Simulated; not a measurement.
# Ta3Ru: scans of the energy surface

Aim: for Ta3Ru, disturb the structure and relax it again and break the symmetry and see whether a relaxation comes back.

Method: DFT PBEsol, scalar-relativistic, plane waves, PAW.

2 further runs of the same task are left out: 2 set aside as unsound or not needed.

## 1. The starting structure

Symmetry: Cmmm, No. 65, orthorhombic system. Conventional cell: a = 3.269 Å, b = 4.636 Å, c = 8.746 Å, α = 90.00°, β = 90.00°, γ = 90.00°. Around Ta (site symmetry mm2) lie 2 Ru at 2.64 Å and 6 Ta at 2.83 to 2.84 Å. Ta (site symmetry mmm) has 8 Ta at 2.83 to 2.84 Å in its first shell of neighbours. Ru (site symmetry mmm) has 4 Ta at 2.64 Å and 4 Ru at 2.84 Å in its first shell of neighbours.

As a file:

```cif
data_structure
_symmetry_space_group_name_H-M 'Cmmm'
_symmetry_Int_Tables_number 65
_cell_length_a 3.2692
_cell_length_b 4.6361
_cell_length_c 8.7458
_cell_angle_alpha 90.000
_cell_angle_beta 90.000
_cell_angle_gamma 90.000
_cell_volume 132.56
loop_
_atom_site_label
_atom_site_type_symbol
_atom_site_symmetry_multiplicity
_atom_site_Wyckoff_symbol
_atom_site_fract_x
_atom_site_fract_y
_atom_site_fract_z
_atom_site_occupancy
Ta1 Ta 4 l 0.00000 0.50000 0.76355 1
Ta2 Ta 2 d 0.00000 0.00000 0.50000 1
Ru1 Ru 2 a 0.00000 0.00000 0.00000 1
```

It goes back to an entry of the Materials Project, which need not be the stable form.

It is built from the cell relaxed beforehand with the same method (16.57 Å³/atom).

## 2. Zero of the scan

input.yaml

```yaml
crystal:
  lattice:
    - [3.2692445841, 0.0, 0.0]
    - [0.0, 4.6360939005, 0.0]
    - [-1.6346222921, -2.3180469502, 8.745772314]
  atoms:
    - { symbol: Ta, position: [0.8817762246, 0.3817762246, 0.7635524492] }
    - { symbol: Ta, position: [0.3817762246, 0.8817762246, 0.7635524492] }
    - { symbol: Ta, position: [0.25, 0.25, 0.5] }
    - { symbol: Ta, position: [0.75, 0.75, 0.5] }
    - { symbol: Ta, position: [0.6182237754, 0.1182237754, 0.2364475508] }
    - { symbol: Ta, position: [0.1182237754, 0.6182237754, 0.2364475508] }
    - { symbol: Ru, position: [0.0, 1.0, 0.0] }
    - { symbol: Ru, position: [0.5, 0.5, 0.0] }
basis:
  ecutwfc: 420
kpoints:
  mp_grid: { grid: [10, 10, 10] }
hamiltonian:
  xc: pbesol
scf:
  occupations: { method: gaussian, width: 0.15 }
output:
  forces: true
  stress: true
  eigenvalues: true
  write_density: true
  write_potential: true
  elf: true
  volumetric_format: npy
```

The run is started by

```sh
$ dft run input.yaml --threads 2 --pin off --max-ram 5120MiB --backend cpu --events-out ev --progress --plain --runs-dir out
```

What it wrote (excerpt; [...] marks lines left out):

```text
Warning: RAYON_NUM_THREADS=2 ignored (pool sized by the plan → 2); use --threads N
[...]
Pseudopotentials: kind: paw
Pseudopotential: Ta, paw, valence charge 13, recommended cutoff 420 eV (normal), Ta.paw
Pseudopotential: Ru, paw, valence charge 16, recommended cutoff 420 eV (normal), Ru.paw
Functional definition: PBEsol
[...]
Crystal: 8 atoms, lattice volume = 132.556 Å³
Basis set: ecut = 420 eV, 2619 PW (Γ), exchange–correlation on 48×64×128 points (8 copies of the dense FFT grid, shifted against one another)
Bands: 66, of which v1, the nominal top of the filled ones, is band 55 counted from 1 (54 counted from 0)
Symmetry: 16 space group operations
Space group: Cmmm (ITA 65), of the structure as read, at distance tolerance 5.1e-5 Å
k-points: 171 of 1000
[...]
SCF iter   1: F=—  HF=-70473.013942 eV  |F-HF|=—  |Δ(HF+E_count)|=         —  Δρ=3.01e-2  dr2=5.10e0  ethr=1.77e-3  ⟨swp⟩=4.3  Hψ=36625  notcnv=0
[...]
SCF iter   7: F=-70472.818728 eV  HF=-70472.818728 eV  |F-HF|=2.96e-8  |Δ(HF+E_count)|=   1.21e-7  Δρ=5.54e-6  dr2=4.41e-8  ethr=9.09e-11  ⟨swp⟩=14.2  Hψ=81960  notcnv=0
[...]
SCF converged after 7 iterations
Free energy (F): -70472.818728 eV
[...]
E sigma→0 (E₀):  -70472.775751 eV
Entropy (-TS):   -0.085954 eV (-10.744 meV/atom)
Fermi energy:    20.092392 eV
[...]
--- Forces (eV/Å), atoms counted from 1 ---
  atom   1  Ta    -0.00000000     0.00000000     0.01932598
  atom   2  Ta    -0.00000000     0.00000000     0.01932598
  atom   3  Ta     0.00000000     0.00000000     0.00000000
  atom   4  Ta     0.00000000     0.00000000     0.00000000
  atom   5  Ta     0.00000000    -0.00000000    -0.01932598
  atom   6  Ta     0.00000000    -0.00000000    -0.01932598
  atom   7  Ru     0.00000000     0.00000000    -0.00000000
  atom   8  Ru    -0.00000000    -0.00000000    -0.00000000
[...]
--- Stress (GPa, compression-positive) ---
        0.059312      -0.000000      -0.000000
       -0.000000      -0.018517       0.000000
       -0.000000       0.000000       0.176562
  P = ⅓ Tr σ = 0.0725 GPa (0.725 kbar)
--- Band table (eV; the first three rows and the last of 171) ---
[...]
```

Wall time 54 s (2 threads of Arm Neoverse V1, shared host); peak memory 1.1 GiB.

Density in a lattice plane of the grid's cell (edges 3.27 and 4.64 Å, at 0.236 of the third edge), which holds Ta.

Ten even steps from '0' (0.24 e/Å³) to '9' (4.49 e/Å³):
```
0000000123332100
0000000000100000
0000000000000000
1222100000000000
4676420000000002
8999741000000025
9989962000000036
9879962000000037
9999851000000025
6787521000000013
2333210000000001
0010000000000000
0000000000000000
0000000012221000
0000001246764200
0000002589997410
0000003699899520
0000003798899620
0000002589998410
0000001357875200
```
Columns run along the first of these edges and rows up along the second, over one cell in 16 and 20 even steps from the bottom left corner. Atoms in the plane (fractional): Ta at (0.62, 0.12), Ta at (0.12, 0.62).

ELF in the same plane.

Values, 12 rows by 8 columns:
```
0.35 0.35 0.34 0.24 0.28 0.36 0.26 0.25
0.23 0.27 0.23 0.27 0.32 0.30 0.32 0.26
0.69 0.73 0.65 0.26 0.32 0.47 0.29 0.28
0.64 0.21 0.65 0.41 0.20 0.39 0.18 0.49
0.60 0.12 0.62 0.43 0.19 0.38 0.17 0.50
0.72 0.73 0.69 0.28 0.30 0.46 0.27 0.32
0.28 0.36 0.26 0.25 0.34 0.35 0.34 0.24
0.32 0.30 0.32 0.26 0.23 0.27 0.23 0.27
0.32 0.47 0.29 0.28 0.67 0.73 0.65 0.24
0.19 0.41 0.18 0.47 0.61 0.24 0.66 0.40
0.18 0.40 0.18 0.49 0.57 0.14 0.63 0.42
0.29 0.47 0.27 0.32 0.71 0.73 0.70 0.26
```
Columns run along the first of these edges and rows up along the second, over one cell in 8 and 12 even steps from the bottom left corner. Atoms in the plane (fractional): Ta at (0.62, 0.12), Ta at (0.12, 0.62).

Both are smooth fields of the valence electrons: close to the nuclei they are not physical.

Maxima of ELF outside the ion cores: 0.56 between the atoms, 1.8 Å from Ta.

The cell is repeated 2 times, 8 atoms in all. The reference gives a free energy of -70472.8187 eV, pressure 0.07 GPa, largest force 0.019 eV/Å and gap on the mesh none (metal).

## 3. The disturbance

All atoms moved at random, sigma 0.1 Å a component, cell strained at random, sigma 0.03. Displacements in the unstrained cell, with the mean shift removed:

```tsv
atom	ux (Å)	uy (Å)	uz (Å)
Ta1	-0.069	-0.036	-0.109
Ta2	-0.034	-0.086	0.086
Ta3	0.148	0.096	-0.057
Ta4	-0.075	-0.084	-0.020
Ta5	0.001	0.145	0.022
Ta6	-0.159	-0.005	-0.038
Ru7	-0.009	-0.045	0.006
Ru8	0.196	0.017	0.111
```

Strain (xx, yy, zz, yz, xz, xy; engineering shear): (-0.0543, -0.0009, 0.0638, -0.0224, -0.0645, 0.0405).

## 4. The disturbed cell, one point

input.yaml

```yaml
crystal:
  lattice:
    - [3.091830745, 0.0661768947, -0.1054912518]
    - [0.0938450122, 4.6320734822, -0.0519385754]
    - [-1.8750445001, -2.4471048594, 9.3821881746]
  atoms:
    - { symbol: Ta, position: [0.8543830897, 0.3677997074, 0.7511145843] }
    - { symbol: Ta, position: [0.3762186853, 0.868011991, 0.7733363168] }
    - { symbol: Ta, position: [0.2921059395, 0.2674614456, 0.493526177] }
    - { symbol: Ta, position: [0.7260480857, 0.7306345609, 0.497694676] }
    - { symbol: Ta, position: [0.6199065492, 0.1506639044, 0.2389872977] }
    - { symbol: Ta, position: [0.0672878544, 0.6149387903, 0.2320557748] }
    - { symbol: Ru, position: [-0.0023702263, 0.9905859391, 0.0006377737] }
    - { symbol: Ru, position: [0.5664200225, 0.5099036613, 0.0126473997] }
basis:
  ecutwfc: 420
kpoints:
  mp_grid: { grid: [10, 10, 10] }
hamiltonian:
  xc: pbesol
scf:
  occupations: { method: gaussian, width: 0.15 }
output:
  forces: true
  stress: true
  eigenvalues: true
```

The run is started by

```sh
$ dft run input.yaml --threads 2 --pin off --max-ram 5120MiB --backend cpu --events-out ev --progress --plain --runs-dir out
```

What it wrote (excerpt; [...] marks lines left out):

```text
Warning: RAYON_NUM_THREADS=2 ignored (pool sized by the plan → 2); use --threads N
[...]
[... 4 set-up lines as earlier in the session ...]
[...]
Crystal: 8 atoms, lattice volume = 133.031 Å³
Basis set: ecut = 420 eV, 2601 PW (Γ), exchange–correlation on 48×64×144 points (8 copies of the dense FFT grid, shifted against one another)
Bands: 66, of which v1, the nominal top of the filled ones, is band 55 counted from 1 (54 counted from 0)
Symmetry: 1 space group operations
Space group: P1 (ITA 1), of the structure as read, at distance tolerance 5.1e-5 Å
k-points: 504 of 1000 (time reversal used)
[...]
SCF converged after 7 iterations
Free energy (F): -70471.029612 eV
[...]
E sigma→0 (E₀):  -70470.991642 eV
Entropy (-TS):   -0.075939 eV (-9.492 meV/atom)
Fermi energy:    20.029213 eV
[...]
--- Forces (eV/Å), atoms counted from 1 ---
  atom   1  Ta     1.02249002    -0.42454650     1.48601978
  atom   2  Ta    -0.00152086     0.70909473    -1.01422073
  atom   3  Ta    -2.39921942    -2.20175605    -0.11728658
  atom   4  Ta     1.12487075     2.17463040     0.31436778
  atom   5  Ta    -0.46178811    -1.90480701    -0.26364383
  atom   6  Ta     2.61007487     1.55139286     2.03322736
  atom   7  Ru     0.09520872     0.10205713     0.20442307
  atom   8  Ru    -1.99012662    -0.00607064    -2.64293020
[...]
--- Stress (GPa, compression-positive) ---
        9.061923      -2.209555       7.680325
       -2.209555       5.559111       0.743151
        7.680326       0.743152      -1.034094
  P = ⅓ Tr σ = 4.5290 GPa (45.290 kbar)
--- Band table (eV; the first three rows and the last of 504) ---
[...]
```

Run time: 3.3 min. Hardware: 2 threads of Arm Neoverse V1, shared host; peak memory 2.7 GiB.

## 5. Zero of the scan

input.yaml

```yaml
crystal:
  lattice:
    - [1.6346222921, -2.3180469502, 0.0]
    - [1.6346222921, 2.3180469502, 0.0]
    - [0.0, 0.0, 8.745772314]
  atoms:
    - { symbol: Ta, position: [0.5, 0.5, 0.7635524492] }
    - { symbol: Ta, position: [0.0, 0.0, 0.5] }
    - { symbol: Ta, position: [0.5, 0.5, 0.2364475508] }
    - { symbol: Ru, position: [0.0, 0.0, 0.0] }
basis:
  ecutwfc: 420
kpoints:
  mp_grid: { grid: [12, 12, 4] }
hamiltonian:
  xc: pbesol
scf:
  occupations: { method: gaussian, width: 0.15 }
output:
  forces: true
  stress: true
  eigenvalues: true
  write_density: true
  write_potential: true
  elf: true
  volumetric_format: npy
```

The run is started by

```sh
$ dft run input.yaml --threads 2 --pin off --max-ram 5120MiB --backend cpu --events-out ev --progress --plain --runs-dir out
```

What it wrote:

```text
Warning: RAYON_NUM_THREADS=2 ignored (pool sized by the plan → 2); use --threads N
Engine: dft, aarch64-unknown-linux-gnu
[... 4 set-up lines as earlier in the session ...]
  exchange = pbesol_x
  correlation = pbesol_c
Crystal: 4 atoms, lattice volume = 66.278 Å³
Basis set: ecut = 420 eV, 1307 PW (Γ), exchange–correlation on 40×40×120 points (8 copies of the dense FFT grid, shifted against one another)
Bands: 33, of which v1, the nominal top of the filled ones, is band 28 counted from 1 (27 counted from 0)
Symmetry: 8 space group operations
Space group: Cmmm (ITA 65), of the structure as read, at distance tolerance 4.0e-5 Å
k-points: 129 of 576
Non-local potential: Ta, projectors of the file, l = 0: 3, l = 1: 2, l = 2: 2, l = 3: 1
Non-local potential: Ru, projectors of the file, l = 0: 3, l = 1: 2, l = 2: 2, l = 3: 1
PAW form: soft (Blöchl's): semilocal exchange-correlation on the pseudo side does not see the compensation charge
PAW frozen core: Ta, regenerated for the run's functional, and the local potential with it (the file was generated under x = pbe(κ = 0.804, μ = 0.2195149727645171), c = pbe(β = 0.06672455060314922))
PAW frozen core: Ru, regenerated for the run's functional, and the local potential with it (the file was generated under x = pbe(κ = 0.804, μ = 0.2195149727645171), c = pbe(β = 0.06672455060314922))
PAW one-centre angular grid: Ta, 590 points (default); XC on 64 Gauss nodes
PAW one-centre angular grid: Ru, 590 points (default); XC on 64 Gauss nodes
Initial density: superposition of atomic densities (neutral atoms: chi_scale 0, normalization atom), corrected by the library's trained network
Initial wavefunctions: pseudopotential atomic-orbital guess
Functional: x = pbesol(κ = 0.804, μ = 0.12345679012345678), c = pbesol(β = 0.046)
SCF iter   1: F=—  HF=-35236.508405 eV  |F-HF|=—  |Δ(HF+E_count)|=         —  Δρ=3.13e-2  dr2=2.79e0  ethr=1.77e-3  ⟨swp⟩=4.7  Hψ=14773  notcnv=0
preconditioner: auto → Kerker (q_TF=auto, 2.645 Å⁻¹)  [metal: Δε(μ)=0.003 eV  Ē_g=4.604 eV  σ=0.150 eV  W_gap=0.01  n_scr=18 (ndim 8)  ℏωp=21.9 eV  f_vac=0.000  D(μ)=3.15/eV (n_scr^D=34)]
SCF iter   2: F=—  HF=-35236.425067 eV  |F-HF|=—  |Δ(HF+E_count)|=   8.33e-2  Δρ=1.24e-2  dr2=6.22e-1  ethr=1.77e-3  ⟨swp⟩=1.0  Hψ=5293  notcnv=0
SCF iter   3: F=—  HF=-35236.403540 eV  |F-HF|=—  |Δ(HF+E_count)|=   2.15e-2  Δρ=2.80e-3  dr2=1.34e-2  ethr=1.13e-3  ⟨swp⟩=1.0  Hψ=4197  notcnv=0
SCF iter   4: F=—  HF=-35236.402167 eV  |F-HF|=—  |Δ(HF+E_count)|=   1.37e-3  Δρ=7.59e-4  dr2=1.47e-3  ethr=2.44e-5  ⟨swp⟩=2.0  Hψ=5223  notcnv=0
SCF iter   5: F=—  HF=-35236.402114 eV  |F-HF|=—  |Δ(HF+E_count)|=   5.36e-5  Δρ=3.43e-4  dr2=1.40e-4  ethr=2.67e-6  ⟨swp⟩=1.1  Hψ=4238  notcnv=0
SCF iter   6: F=—  HF=-35236.402108 eV  |F-HF|=—  |Δ(HF+E_count)|=   5.85e-6  Δρ=5.99e-5  dr2=4.73e-6  ethr=2.55e-7  ⟨swp⟩=1.0  Hψ=4202  notcnv=0
SCF iter   7: F=—  HF=-35236.402121 eV  |F-HF|=—  |Δ(HF+E_count)|=   1.30e-5  Δρ=9.52e-6  dr2=1.27e-7  ethr=8.59e-9  ⟨swp⟩=1.5  Hψ=4467  notcnv=0  defer=11
SCF iter   8: F=-35236.402121 eV  HF=-35236.402121 eV  |F-HF|=2.58e-9  |Δ(HF+E_count)|=   3.73e-9  Δρ=1.66e-6  dr2=3.07e-9  ethr=1.82e-10  ⟨swp⟩=10.4  Hψ=27115  notcnv=0
SCF 1 converged in 8 iterations: F = -35236.402121 eV  dr2 = 3.07e-9
SCF converged after 8 iterations
Free energy (F): -35236.402121 eV
Harris-Foulkes:  -35236.402121 eV  (|F-HF|=2.58e-9)
Internal energy: -35236.352901 eV  (E = F + TS)
E sigma→0 (E₀):  -35236.377511 eV
Entropy (-TS):   -0.049220 eV (-12.305 meV/atom)
Fermi energy:    20.082394 eV
--- Per-component energies (eV) ---
  E_band       = -369.375698
  E_kinetic    = 1615.293069
  E_local      = -3252.295310  (includes V_loc(G=0)·N_el)
  E_nonlocal   = 398.554929
  E_hartree    = 1144.712895
  E_xc         = -841.372454
  E_vxc        = -851.324726  (∫ρ·V_xc dr)
  E_paw        = -28217.878904  (= ΣΔE_a)
  E_vpaw       = -569.032233  (= ΣTr[D̂ρ^β])
  E_aug_tail   = 0.000224  (compensation charges beyond the density's cutoff)
  E_ewald      = -6084.261586
  E_core_change = 0.894235  (= ΣΔE_core)
  E_smearing   = -0.049220  (= −TS)
  E_closure    = 0.000000  (closes the sum)
  Σ components = -35236.402121   (vs F -35236.402121, Δ=0.00e0)
--- Forces (eV/Å), atoms counted from 1 ---
  atom   1  Ta     0.00000000     0.00000000     0.00187243
  atom   2  Ta     0.00000000     0.00000000     0.00000000
  atom   3  Ta     0.00000000    -0.00000000    -0.00187243
  atom   4  Ru     0.00000000    -0.00000000     0.00000000
  max |Σ_I F_I| component: 3.94e-31 eV/Å
--- Stress (GPa, compression-positive) ---
        0.443751       0.000000      -0.000000
        0.000000      -0.137024       0.000000
       -0.000000       0.000000       0.330139
  P = ⅓ Tr σ = 0.2123 GPa (2.123 kbar)
--- Band table (eV; the first three rows and the last of 129) ---
  k-point 0: bands = ["-52.6131", "-47.2628", "-47.2581", "-46.9130", "-22.7331", "-22.5260", "-22.3229", "-14.1928", "-13.9147", "-13.4772", "-13.4327", "-13.2345", "-13.2340", "-13.2210", "-13.0242", "-12.9058", "11.8810", "14.0942", "14.5573", "14.8576", "16.5838", "17.9731", "18.6707", "18.7700", "19.0642", "19.1427", "19.6368", "19.9622", "20.4001", "21.0216", "22.0791", "22.3047", "22.9993"]
  k-point 1: bands = ["-52.6131", "-47.2638", "-47.2571", "-46.9131", "-22.7331", "-22.5260", "-22.3229", "-14.2091", "-13.8900", "-13.4822", "-13.4270", "-13.2345", "-13.2340", "-13.2294", "-13.0249", "-12.9058", "12.0727", "13.4219", "14.8007", "15.0722", "16.5913", "18.0127", "18.5769", "18.6978", "19.2639", "19.3456", "19.6371", "20.2518", "20.2985", "20.9151", "21.5155", "21.8273", "23.1798"]
  k-point 2: bands = ["-52.6131", "-47.2645", "-47.2564", "-46.9131", "-22.7331", "-22.5260", "-22.3229", "-14.2234", "-13.8671", "-13.4864", "-13.4222", "-13.2382", "-13.2344", "-13.2341", "-13.0256", "-12.9058", "12.5682", "12.6756", "14.8440", "15.2477", "16.5990", "18.0549", "18.4685", "18.6927", "19.5885", "19.5891", "19.6374", "20.1508", "20.3986", "21.0814", "21.1185", "21.1918", "23.3003"]
  k-point 128: bands = ["-52.5537", "-47.1482", "-47.1436", "-46.8028", "-22.7358", "-22.6979", "-22.6577", "-14.3755", "-14.3188", "-13.9472", "-13.9397", "-13.8956", "-13.8649", "-13.6815", "-13.4537", "-13.1700", "15.0896", "15.3658", "15.3887", "15.8947", "16.3040", "16.3118", "16.6803", "18.8746", "19.4801", "19.5795", "20.7248", "21.2412", "22.6107", "23.0746", "23.1641", "23.8182", "24.4391"]
```

It took 9.4 s on 2 threads of Arm Neoverse V1, shared host; peak memory 0.48 GiB.

The maps below are laid out on this run's own conventional cell (a, b, c = 3.269, 4.636, 8.746 Å).

Density in a lattice plane of the grid's cell (edges 3.27 and 8.75 Å, at 0.000 of the third edge), which holds Ta and Ru.

Values in e/Å³, 12 rows by 6 columns:
```
 2.75  1.24  0.38  0.27  0.38  1.24
 0.30  0.37  1.65  3.32  1.65  0.37
 0.23  0.43  3.54  3.58  3.54  0.43
 0.27  0.31  0.70  1.43  0.70  0.31
 2.28  1.07  0.32  0.26  0.32  1.07
 3.10  3.67  0.44  0.23  0.44  3.67
 2.28  1.07  0.32  0.26  0.32  1.07
 0.27  0.31  0.70  1.43  0.70  0.31
 0.23  0.43  3.54  3.58  3.54  0.43
 0.30  0.37  1.65  3.32  1.65  0.37
 2.75  1.24  0.38  0.27  0.38  1.24
10.10  5.55  0.50  0.22  0.50  5.55
```
Columns run along the first of these edges and rows up along the second, over one cell in 6 and 12 even steps from the bottom left corner. Atoms in the plane (fractional): Ta at (0.50, 0.76), Ta at (0.00, 0.50), Ta at (0.50, 0.24), Ru at (0.00, 0.00).

ELF in the same plane.

Values, 12 rows by 6 columns:
```
0.52 0.42 0.30 0.24 0.30 0.42
0.40 0.25 0.54 0.71 0.54 0.25
0.41 0.17 0.68 0.09 0.68 0.17
0.41 0.31 0.31 0.49 0.31 0.31
0.65 0.42 0.29 0.48 0.29 0.42
0.00 0.66 0.17 0.39 0.17 0.66
0.65 0.42 0.29 0.48 0.29 0.42
0.41 0.31 0.31 0.49 0.31 0.31
0.41 0.17 0.68 0.09 0.68 0.17
0.40 0.25 0.54 0.71 0.54 0.25
0.52 0.42 0.30 0.24 0.30 0.42
0.14 0.64 0.22 0.35 0.22 0.64
```
Columns run along the first of these edges and rows up along the second, over one cell in 6 and 12 even steps from the bottom left corner. Atoms in the plane (fractional): Ta at (0.50, 0.76), Ta at (0.00, 0.50), Ta at (0.50, 0.24), Ru at (0.00, 0.00).

Both are smooth fields of the valence electrons: close to the nuclei they are not physical.

The highest ELF values outside the cores: 0.57 between the atoms, 1.8 Å from Ta.

The reference gives a free energy of -35236.4021 eV, pressure 0.21 GPa, largest force 0.002 eV/Å and gap on the mesh none (metal).

## 6. The disturbance

All atoms moved at random, sigma 0.25 Å a component, cell strained at random, sigma 0.1. Displacements in the unstrained cell, with the mean shift removed:

```tsv
atom	ux (Å)	uy (Å)	uz (Å)
Ta1	0.374	0.219	0.262
Ta2	-0.277	0.087	-0.052
Ta3	0.051	-0.191	0.102
Ru4	-0.148	-0.115	-0.312
```

Strain (xx, yy, zz, yz, xz, xy; engineering shear): (-0.0473, -0.0358, 0.1014, -0.2090, 0.1381, 0.1489).

## 7. The disturbed cell, one point

input.yaml

```yaml
crystal:
  lattice:
    - [1.3846523458, -2.1133530114, 0.3550969002]
    - [1.729812565, 2.3567504061, -0.1293390118]
    - [0.6039398517, -0.9138654821, 9.63258911]
  atoms:
    - { symbol: Ta, position: [0.5673050054, 0.6617958591, 0.7935424116] }
    - { symbol: Ta, position: [-0.1035233006, -0.0659760547, 0.4940733641] }
    - { symbol: Ta, position: [0.5566536064, 0.4743963814, 0.2480747182] }
    - { symbol: Ru, position: [-0.0204353113, -0.0702161859, -0.0356904939] }
basis:
  ecutwfc: 420
kpoints:
  mp_grid: { grid: [12, 12, 4] }
hamiltonian:
  xc: pbesol
scf:
  occupations: { method: gaussian, width: 0.15 }
output:
  forces: true
  stress: true
  eigenvalues: true
```

The run is started by

```sh
$ dft run input.yaml --threads 2 --pin off --max-ram 5120MiB --backend cpu --events-out ev --progress --plain --runs-dir out
```

What it wrote (excerpt; [...] marks lines left out):

```text
Warning: RAYON_NUM_THREADS=2 ignored (pool sized by the plan → 2); use --threads N
[...]
[... 4 set-up lines as earlier in the session ...]
[...]
Crystal: 4 atoms, lattice volume = 65.582 Å³
Basis set: ecut = 420 eV, 1281 PW (Γ), exchange–correlation on 36×40×144 points (8 copies of the dense FFT grid, shifted against one another)
Bands: 33, of which v1, the nominal top of the filled ones, is band 28 counted from 1 (27 counted from 0)
[... 1 set-up line as earlier in the session ...]
Space group: P1 (ITA 1), of the structure as read, at distance tolerance 4.0e-5 Å
k-points: 292 of 576 (time reversal used)
[...]
SCF iter   1: F=—  HF=-35232.045800 eV  |F-HF|=—  |Δ(HF+E_count)|=         —  Δρ=1.58e-2  dr2=6.24e-1  ethr=1.77e-3  ⟨swp⟩=4.7  Hψ=34800  notcnv=0
[...]
SCF iter   7: F=-35231.999419 eV  HF=-35231.999419 eV  |F-HF|=2.29e-8  |Δ(HF+E_count)|=   6.10e-8  Δρ=4.37e-6  dr2=2.98e-8  ethr=1.82e-10  ⟨swp⟩=7.3  Hψ=40896  notcnv=0
[...]
SCF converged after 7 iterations
Free energy (F): -35231.999419 eV
[...]
E sigma→0 (E₀):  -35231.979483 eV
Entropy (-TS):   -0.039872 eV (-9.968 meV/atom)
Fermi energy:    20.449506 eV
[...]
--- Forces (eV/Å), atoms counted from 1 ---
  atom   1  Ta    -2.77202015    -2.20322275    -9.29503315
  atom   2  Ta     0.47179303     0.76024516     0.95719074
  atom   3  Ta    -0.07674277    -0.57796211    -1.14694001
  atom   4  Ru     2.37696256     2.02096249     9.48487331
[...]
--- Stress (GPa, compression-positive) ---
       26.754932     -24.310241      10.978399
      -24.310241      50.531995       0.393938
       10.978398       0.393939      33.540424
  P = ⅓ Tr σ = 36.9425 GPa (369.425 kbar)
--- Band table (eV; the first three rows and the last of 292) ---
[...]
```

Run time: 24 s. Hardware: 2 threads of Arm Neoverse V1, shared host; peak memory 0.68 GiB.

(Continued in part 2 of 2.)
